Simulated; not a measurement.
# TaN: interstitial O

What does interstitial O do to the electrons of TaN? The defect is relaxed in a supercell and its densities are compared with the perfect crystal's.

Method: DFT PBE, scalar-relativistic, plane waves, PAW.

## 1. The structure to begin with

Symmetry: P-62m, No. 189, hexagonal system. Conventional cell: a = 5.196 Å, b = 5.196 Å, c = 2.911 Å, α = 90.00°, β = 90.00°, γ = 120.00°. Around Ta (site symmetry -6) lie 6 N at 2.16 Å. Ta (site symmetry -62m) has 3 N at 2.04 Å as nearest neighbours. Around N (site symmetry m2m) lie 5 Ta at 2.04 to 2.16 Å.

Structure file:

```cif
data_structure
_symmetry_space_group_name_H-M 'P-62m'
_symmetry_Int_Tables_number 189
_cell_length_a 5.1960
_cell_length_b 5.1960
_cell_length_c 2.9110
_cell_angle_alpha 90.000
_cell_angle_beta 90.000
_cell_angle_gamma 120.000
_cell_volume 68.06
loop_
_atom_site_label
_atom_site_type_symbol
_atom_site_symmetry_multiplicity
_atom_site_Wyckoff_symbol
_atom_site_fract_x
_atom_site_fract_y
_atom_site_fract_z
_atom_site_occupancy
Ta1 Ta 2 d 0.66667 0.33333 0.50000 1
Ta2 Ta 1 a 0.00000 0.00000 0.00000 1
N1 N 3 f 0.39285 0.39285 0.00000 1
```

The runs take a perfect supercell of 54 atoms; the defect goes to fractional position (0.917, 0.083, 0.833).

## 2. The perfect supercell

The input, input.yaml:

```yaml
crystal:
  lattice:
    - [7.794, 4.499868, 0.0]
    - [-7.794, 4.499868, 0.0]
    - [0.0, 0.0, 8.733]
  atoms:
    - { symbol: Ta, position: [0.333333, 0.333333, 0.166667] }
    - { symbol: Ta, position: [0.333333, 0.333333, 0.5] }
    - { symbol: Ta, position: [0.333333, 0.333333, 0.833333] }
    - { symbol: Ta, position: [0.666667, 0.0, 0.166667] }
    - { symbol: Ta, position: [0.666667, 0.0, 0.5] }
    - { symbol: Ta, position: [0.666667, 0.0, 0.833333] }
    - { symbol: Ta, position: [0.0, 0.666667, 0.166667] }
    - { symbol: Ta, position: [0.0, 0.666667, 0.5] }
    - { symbol: Ta, position: [0.0, 0.666667, 0.833333] }
    - { symbol: Ta, position: [0.333333, 1.0, 0.166667] }
    - { symbol: Ta, position: [0.333333, 1.0, 0.5] }
    - { symbol: Ta, position: [0.333333, 1.0, 0.833333] }
    - { symbol: Ta, position: [0.666667, 0.666667, 0.166667] }
    - { symbol: Ta, position: [0.666667, 0.666667, 0.5] }
    - { symbol: Ta, position: [0.666667, 0.666667, 0.833333] }
    - { symbol: Ta, position: [0.0, 0.333333, 0.166667] }
    - { symbol: Ta, position: [0.0, 0.333333, 0.5] }
    - { symbol: Ta, position: [0.0, 0.333333, 0.833333] }
    - { symbol: Ta, position: [0.0, 0.0, 0.0] }
    - { symbol: Ta, position: [0.0, 0.0, 0.333333] }
    - { symbol: Ta, position: [0.0, 0.0, 0.666667] }
    - { symbol: Ta, position: [0.333333, 0.666667, 0.0] }
    - { symbol: Ta, position: [0.333333, 0.666667, 0.333333] }
    - { symbol: Ta, position: [0.333333, 0.666667, 0.666667] }
    - { symbol: Ta, position: [0.666667, 0.333333, 0.0] }
    - { symbol: Ta, position: [0.666667, 0.333333, 0.333333] }
    - { symbol: Ta, position: [0.666667, 0.333333, 0.666667] }
    - { symbol: "N", position: [0.13095, 0.86905, 0.0] }
    - { symbol: "N", position: [0.13095, 0.86905, 0.333333] }
    - { symbol: "N", position: [0.13095, 0.86905, 0.666667] }
    - { symbol: "N", position: [0.464283, 0.535717, 0.0] }
    - { symbol: "N", position: [0.464283, 0.535717, 0.333333] }
    - { symbol: "N", position: [0.464283, 0.535717, 0.666667] }
    - { symbol: "N", position: [0.797617, 0.202383, 0.0] }
    - { symbol: "N", position: [0.797617, 0.202383, 0.333333] }
    - { symbol: "N", position: [0.797617, 0.202383, 0.666667] }
    - { symbol: "N", position: [0.404767, 0.202383, 0.0] }
    - { symbol: "N", position: [0.404767, 0.202383, 0.333333] }
    - { symbol: "N", position: [0.404767, 0.202383, 0.666667] }
    - { symbol: "N", position: [0.7381, 0.86905, 0.0] }
    - { symbol: "N", position: [0.7381, 0.86905, 0.333333] }
    - { symbol: "N", position: [0.7381, 0.86905, 0.666667] }
    - { symbol: "N", position: [0.071433, 0.535717, 0.0] }
    - { symbol: "N", position: [0.071433, 0.535717, 0.333333] }
    - { symbol: "N", position: [0.071433, 0.535717, 0.666667] }
    - { symbol: "N", position: [0.13095, 0.2619, 0.0] }
    - { symbol: "N", position: [0.13095, 0.2619, 0.333333] }
    - { symbol: "N", position: [0.13095, 0.2619, 0.666667] }
    - { symbol: "N", position: [0.464283, 0.928567, 0.0] }
    - { symbol: "N", position: [0.464283, 0.928567, 0.333333] }
    - { symbol: "N", position: [0.464283, 0.928567, 0.666667] }
    - { symbol: "N", position: [0.797617, 0.595233, 0.0] }
    - { symbol: "N", position: [0.797617, 0.595233, 0.333333] }
    - { symbol: "N", position: [0.797617, 0.595233, 0.666667] }
basis:
  ecutwfc: 420
  fft_grid_basis: typed
kpoints:
  mp_grid: { grid: [3, 3, 2] }
hamiltonian:
  xc: pbe
  pseudopotentials: { kind: paw }
scf:
  occupations: { method: gaussian, width: 0.05 }
output:
  forces: true
  stress: false
  eigenvalues: true
  bader: false
  write_density: true
  volumetric_format: npy
```

The run is started by

```bash
$ dft run input.yaml --threads 8 --pin off --max-ram 16384MiB --backend cpu --events-out ev --progress --plain --runs-dir out
```

The program printed, shortened:

```text
Warning: the atoms were moved onto the symmetric positions of the space group found under crystal.symmetry.tolerance 1.0e-5 (fractional; no operation is sought that the atoms, as they stand in a round, miss by more than twice it, and no atom is moved by as much as it), and the run uses [...]
Warning: RAYON_NUM_THREADS=8 ignored (pool sized by the plan → 8); use --threads N
[...]
Pseudopotentials: kind: paw
Pseudopotential: Ta, paw, valence charge 13, recommended cutoff 420 eV (normal), Ta.paw
Pseudopotential: N, paw, valence charge 5, recommended cutoff 420 eV (normal), N.paw
Functional definition: PBE
[...]
Crystal: 54 atoms, lattice volume = 612.567 Å³
Basis set: ecut = 420 eV, 11897 PW (Γ), exchange–correlation on 128×128×120 points (8 copies of the dense FFT grid, shifted against one another)
[...]
SCF iter   7: F=-278601.659104 eV  HF=-278601.659104 eV  |F-HF|=5.24e-10  |Δ(HF+E_count)|=   1.53e-8  Δρ=6.92e-7  dr2=1.83e-9  ethr=2.06e-11  ⟨swp⟩=10.7  Hψ=6602  notcnv=0
[...]
SCF converged after 7 iterations
Free energy (F): -278601.659104 eV
[...]
E sigma→0 (E₀):  -278601.644134 eV
Entropy (-TS):   -0.029940 eV (-0.554 meV/atom)
Fermi energy:    19.626957 eV
[...]
--- Forces (eV/Å), atoms counted from 1 ---
  atom   1  Ta     0.00000000     0.00000000    -0.00000000
  atom   2  Ta     0.00000000    -0.00000000    -0.00000000
  atom   3  Ta     0.00000000    -0.00000000     0.00000000
  atom   4  Ta     0.00000000    -0.00000000     0.00000000
  atom   5  Ta     0.00000000    -0.00000000     0.00000000
  atom   6  Ta     0.00000000    -0.00000000     0.00000000
  atom   7  Ta     0.00000000    -0.00000000     0.00000000
  atom   8  Ta     0.00000000    -0.00000000    -0.00000000
[...]
--- Band table (eV; the first three rows and the last of 6) ---
[...]
```

Run time: 17 s. Hardware: 8 threads of Arm Neoverse V2, shared host; peak memory 4.5 GiB.

## 3. Relaxing the defect cell


Changes to input.yaml since step 2:

```diff
@@ -11,3 +11,3 @@
     - { symbol: Ta, position: [0.666667, 0.0, 0.5] }
-    - { symbol: Ta, position: [0.666667, 0.0, 0.833333] }
+    - { symbol: Ta, position: [0.6696944811, 0.0010039072, 0.8356753113], spin: 0.5 }
     - { symbol: Ta, position: [0.0, 0.666667, 0.166667] }
@@ -23,6 +23,6 @@
     - { symbol: Ta, position: [0.0, 0.333333, 0.5] }
-    - { symbol: Ta, position: [0.0, 0.333333, 0.833333] }
-    - { symbol: Ta, position: [0.0, 0.0, 0.0] }
+    - { symbol: Ta, position: [-0.0030128715, 0.3333327535, 0.8344011732], spin: 0.5 }
+    - { symbol: Ta, position: [-0.0012401411, 0.0033627188, 0.0007394927], spin: 0.5 }
     - { symbol: Ta, position: [0.0, 0.0, 0.333333] }
-    - { symbol: Ta, position: [0.0, 0.0, 0.666667] }
+    - { symbol: Ta, position: [-0.0007208314, -0.0033004593, 0.6662165909], spin: 0.5 }
     - { symbol: Ta, position: [0.333333, 0.666667, 0.0] }
@@ -39,5 +39,5 @@
     - { symbol: "N", position: [0.464283, 0.535717, 0.666667] }
-    - { symbol: "N", position: [0.797617, 0.202383, 0.0] }
+    - { symbol: "N", position: [0.7978006386, 0.2039156475, -0.0039000441] }
     - { symbol: "N", position: [0.797617, 0.202383, 0.333333] }
-    - { symbol: "N", position: [0.797617, 0.202383, 0.666667] }
+    - { symbol: "N", position: [0.7896198839, 0.2003290993, 0.671605624] }
     - { symbol: "N", position: [0.404767, 0.202383, 0.0] }
@@ -45,5 +45,5 @@
     - { symbol: "N", position: [0.404767, 0.202383, 0.666667] }
-    - { symbol: "N", position: [0.7381, 0.86905, 0.0] }
+    - { symbol: "N", position: [0.7382090433, 0.8699870308, -6.47749e-05] }
     - { symbol: "N", position: [0.7381, 0.86905, 0.333333] }
-    - { symbol: "N", position: [0.7381, 0.86905, 0.666667] }
+    - { symbol: "N", position: [0.7362096418, 0.8685009171, 0.6690958334] }
     - { symbol: "N", position: [0.071433, 0.535717, 0.0] }
@@ -51,5 +51,5 @@
     - { symbol: "N", position: [0.071433, 0.535717, 0.666667] }
-    - { symbol: "N", position: [0.13095, 0.2619, 0.0] }
+    - { symbol: "N", position: [0.1301945577, 0.2560544985, -0.003976497] }
     - { symbol: "N", position: [0.13095, 0.2619, 0.333333] }
-    - { symbol: "N", position: [0.13095, 0.2619, 0.666667] }
+    - { symbol: "N", position: [0.132318792, 0.2657452018, 0.66239581] }
     - { symbol: "N", position: [0.464283, 0.928567, 0.0] }
@@ -60,2 +60,5 @@
     - { symbol: "N", position: [0.797617, 0.595233, 0.666667] }
+    - { symbol: O, position: [0.9089719817, 0.080215942, 0.8317502698], spin: 0.5 }
+magnetization:
+  spin_polarized: true
 basis:
@@ -73,5 +76,10 @@
   stress: false
-  eigenvalues: true
+  eigenvalues: false
   bader: false
-  write_density: true
+  write_density: false
   volumetric_format: npy
+  populations: true
+relax:
+  adjacent_minimum: "off"
+  max_steps: 30
+  f_tol: 0.05
```

The run is started by

```bash
$ dft run input.yaml --threads 8 --pin off --max-ram 16384MiB --backend cpu --events-out ev --progress --plain --runs-dir out
```

The program printed:

```text
settings of this run that can trade accuracy for cost: output.eigenvalues: false. Do not mix this run's numbers with those of runs without the same settings; the input reference describes each key
Warning: RAYON_NUM_THREADS=8 ignored (pool sized by the plan → 8); use --threads N
Engine: dft, aarch64-unknown-linux-gnu
Pseudopotentials: kind: paw
Pseudopotential: Ta, paw, valence charge 13, recommended cutoff 420 eV (normal), Ta.paw
Pseudopotential: N, paw, valence charge 5, recommended cutoff 420 eV (normal), N.paw
Pseudopotential: O, paw, valence charge 6, recommended cutoff 420 eV (normal), O.paw
Functional definition: PBE
  parameter kappa = 0.804
  parameter beta = 0.06672455060314922
  exchange = pbe_x(kappa = kappa, mu = beta*pi^2/3)
  correlation = pbe_c(beta = beta)
Crystal: 55 atoms, lattice volume = 612.567 Å³
Basis set: ecut = 420 eV, 11897 PW (Γ), exchange–correlation on 128×128×120 points (8 copies of the dense FFT grid, shifted against one another)
Bands: 303, of which v1, the nominal top of the filled ones, is band 246 counted from 1 (245 counted from 0)
Symmetry: 1 space group operations
Space group: P1 (ITA 1), of the structure as read, at distance tolerance 8.5e-5 Å
Magnetic group: BNS 1.1 (UNI 1), of the structure as read, at distance tolerance 8.5e-5 Å
k-points: 10 of 18 (time reversal used)
Non-local potential: Ta, projectors of the file, l = 0: 3, l = 1: 2, l = 2: 2, l = 3: 1
Non-local potential: N, projectors of the file, l = 0: 2, l = 1: 2, l = 2: 1
Non-local potential: O, projectors of the file, l = 0: 2, l = 1: 2, l = 2: 1
PAW form: soft (Blöchl's): semilocal exchange-correlation on the pseudo side does not see the compensation charge
PAW one-centre angular grid: Ta, 590 points (default); XC on 64 Gauss nodes
PAW one-centre angular grid: N, 110 points (default); XC on 64 Gauss nodes
PAW one-centre angular grid: O, 110 points (default); XC on 64 Gauss nodes
Initial density: superposition of atomic densities (chi_scale 0.1, normalization cell, long waves kept (reshape's long-wave potential 0.34 eV rms))
Starting moments: Σ|m| = 2.5 μB on 5 of 55 sites
Initial wavefunctions: pseudopotential atomic-orbital guess
Functional: x = pbe(κ = 0.804, μ = 0.2195149727645171), c = pbe(β = 0.06672455060314922)
SCF iter   1: F=—  HF=-279179.027660 eV  |F-HF|=—  |Δ(HF+E_count)|=         —  Δρ=4.30e-2 (↑4.30e-2 ↓3.81e-2)  dr2=7.96e1  dr2_m=2.49e-1  M=0.172 μB ∫|m|=0.804 μB  β_m=0.30  ethr=3.10e-3  ⟨swp⟩=6.0  Hψ=22537  notcnv=0  defer=140
Mixer restart at iter 1: flushing history
preconditioner: auto → Kerker (q_TF=auto, 2.630 Å⁻¹)  [metal: Δε(μ)=0.020 eV  Ē_g=10.024 eV  σ=0.050 eV  W_gap=0.22  n_scr=198 (ndim 8)  ℏωp=24.9 eV  f_vac=0.000  D(μ)=4.37/eV (n_scr^D=20)]
spin=Collinear: Kerker preconditioning applied to the charge; magnetization (m = ρ↑ − ρ↓) channel mixes plain (no charge-response kernel on spin).
SCF iter   2: F=—  HF=-279170.211885 eV  |F-HF|=—  |Δ(HF+E_count)|=    8.82e0  Δρ=2.68e-2 (↑2.68e-2 ↓2.35e-2)  dr2=3.68e1  dr2_m=1.44e-1  M=0.194 μB ∫|m|=0.649 μB  β_m=0.51  ethr=3.10e-3  ⟨swp⟩=2.4  Hψ=9869  notcnv=0  defer=1016
SCF iter   3: F=—  HF=-279167.110290 eV  |F-HF|=—  |Δ(HF+E_count)|=    3.10e0  Δρ=9.18e-3 (↑9.18e-3 ↓9.15e-3)  dr2=4.76e0  dr2_m=1.81e-2  M=0.051 μB ∫|m|=0.296 μB  β_m=0.67  ethr=3.10e-3  ⟨swp⟩=3.0  Hψ=8599  notcnv=0  defer=1019
SCF iter   4: F=—  HF=-279167.505791 eV  |F-HF|=—  |Δ(HF+E_count)|=   3.96e-1  Δρ=2.37e-3 (↑2.21e-3 ↓2.37e-3)  dr2=2.80e-1  dr2_m=3.33e-4  M=0.007 μB ∫|m|=0.068 μB  β_m=0.84  ethr=9.68e-4  ⟨swp⟩=3.1  Hψ=9947  notcnv=0  defer=1029
SCF iter   5: F=—  HF=-279167.506758 eV  |F-HF|=—  |Δ(HF+E_count)|=         —  Δρ=9.98e-4 (↑9.98e-4 ↓9.56e-4)  dr2=2.13e-2  dr2_m=2.05e-5  M=0.007 μB ∫|m|=0.016 μB  β_m=0.84  ethr=5.69e-5  ⟨swp⟩=2.0  Hψ=11084  notcnv=0  defer=1029
Mixer restart at iter 5: flushing history
[... 126 lines left out ...]
    - { symbol: N, position: [0.1319534191011021, 0.8676518789722301, 0.33326801439069387] }
    - { symbol: N, position: [0.13244852882565517, 0.8672096958844585, 0.6651452229230758] }
    - { symbol: N, position: [0.4645394453119386, 0.5350774664948552, 2.1388015428170808e-5] }
    - { symbol: N, position: [0.46392640042174377, 0.5356780930091878, 0.33328984121093286] }
    - { symbol: N, position: [0.4645060167794893, 0.5350494510369019, 0.666603926118376] }
    - { symbol: N, position: [0.7938342702608123, 0.20573757034136303, 0.0016742977165752496] }
    - { symbol: N, position: [0.7973370976694656, 0.2022337942038474, 0.3332554748160253] }
    - { symbol: N, position: [0.7938373736599025, 0.20576963977463764, 0.6648249132073363] }
    - { symbol: N, position: [0.40273160708865, 0.2013064883325622, 7.020413078335956e-5] }
    - { symbol: N, position: [0.4039971282875596, 0.20173208272334953, 0.3332380308710036] }
    - { symbol: N, position: [0.4026920800465185, 0.20129089956227625, 0.6664887515478625] }
    - { symbol: N, position: [0.7339473931485687, 0.8630983909255301, 0.005332998958274848] }
    - { symbol: N, position: [0.7375375950824488, 0.8687994840742088, 0.33329222612597004] }
    - { symbol: N, position: [0.7339238543931577, 0.8631580400357861, 0.6612251314288164] }
    - { symbol: N, position: [0.07087441887428847, 0.5359835630525319, 0.0007804782058053073] }
    - { symbol: N, position: [0.07084217014737529, 0.5351084236282468, 0.3333137331830693] }
    - { symbol: N, position: [0.0709102769138914, 0.5360903758277198, 0.6658396078378921] }
    - { symbol: N, position: [0.13650026154322364, 0.26564234029280287, 0.005376266164408795] }
    - { symbol: N, position: [0.13077443314502069, 0.26204808530804996, 0.33326867248642766] }
    - { symbol: N, position: [0.1364374996400379, 0.26567434648410515, 0.6612085931491375] }
    - { symbol: N, position: [0.46355015790894427, 0.9286652719201098, 0.000767712261376208] }
    - { symbol: N, position: [0.4644364667129084, 0.9286986090346852, 0.33330040184098464] }
    - { symbol: N, position: [0.46355855463239104, 0.9286872127945338, 0.6658561959471403] }
    - { symbol: N, position: [0.7983087144286021, 0.5968693286828899, 5.037890210228055e-5] }
    - { symbol: N, position: [0.7978534122620157, 0.5955844441174639, 0.3332675774979951] }
    - { symbol: N, position: [0.7982904445904793, 0.5968928184715976, 0.6664794439521889] }
    - { symbol: O, position: [0.9164629020804154, 0.08314934369850974, 0.8332942792767244] }
--- Löwdin populations: 55 sites ---
  site symbol       q [e]    m [muB]
     0     Ta     12.1338    -0.0000
     1     Ta     12.1339    -0.0000
     2     Ta     12.1352     0.0000
     3     Ta     12.1383    -0.0000
     4     Ta     12.1382    -0.0000
     5     Ta     11.9821    -0.0000
     6     Ta     12.1468     0.0000
     7     Ta     12.1468    -0.0000
     8     Ta     12.1535     0.0000
     9     Ta     12.1468     0.0000
    10     Ta     12.1467    -0.0000
    11     Ta     12.1535     0.0000
    12     Ta     12.1338    -0.0000
    13     Ta     12.1339    -0.0000
    14     Ta     12.1353     0.0000
    15     Ta     12.1382    -0.0000
    16     Ta     12.1382    -0.0000
    17     Ta     11.9822    -0.0000
    18     Ta     12.2380     0.0000
    19     Ta     12.4172    -0.0000
    20     Ta     12.2379     0.0000
    21     Ta     12.3791     0.0000
    22     Ta     12.3910     0.0000
    23     Ta     12.3791     0.0000
    24     Ta     12.3751     0.0000
    25     Ta     12.3885     0.0000
    26     Ta     12.3753     0.0000
    27      N      5.6815    -0.0000
    28      N      5.6756     0.0000
    29      N      5.6815    -0.0000
    30      N      5.6837    -0.0000
    31      N      5.6830    -0.0000
    32      N      5.6837    -0.0000
    33      N      5.6961     0.0000
    34      N      5.6823    -0.0000
    35      N      5.6961     0.0000
    36      N      5.6871    -0.0000
    37      N      5.6855     0.0000
    38      N      5.6871    -0.0000
    39      N      5.6899     0.0000
    40      N      5.6840     0.0000
    41      N      5.6899    -0.0000
    42      N      5.6808     0.0000
    43      N      5.6838     0.0000
    44      N      5.6807     0.0000
    45      N      5.6898    -0.0000
    46      N      5.6841     0.0000
    47      N      5.6899    -0.0000
    48      N      5.6808     0.0000
    49      N      5.6837     0.0000
    50      N      5.6808     0.0000
    51      N      5.6870    -0.0000
    52      N      5.6854     0.0000
    53      N      5.6870    -0.0000
    54      O      6.5640    -0.0000
  spilling = 0.005155 (of n_electrons = 492.000000)
settings of this run that can trade accuracy for cost: output.eigenvalues: false. Do not mix this run's numbers with those of runs without the same settings; the input reference describes each key
```

Run time: 6.7 min. Hardware: 8 threads of Arm Neoverse V2, shared host; peak memory 7.3 GiB.

```csv
step,energy from step 1 (eV),largest force component (eV/Å)
1,0.000,3.902
2,-0.814,1.374
3,-0.947,0.428
4,-0.986,0.019
5,-0.986,0.020
```

(Part 1 of 3 ends here.)
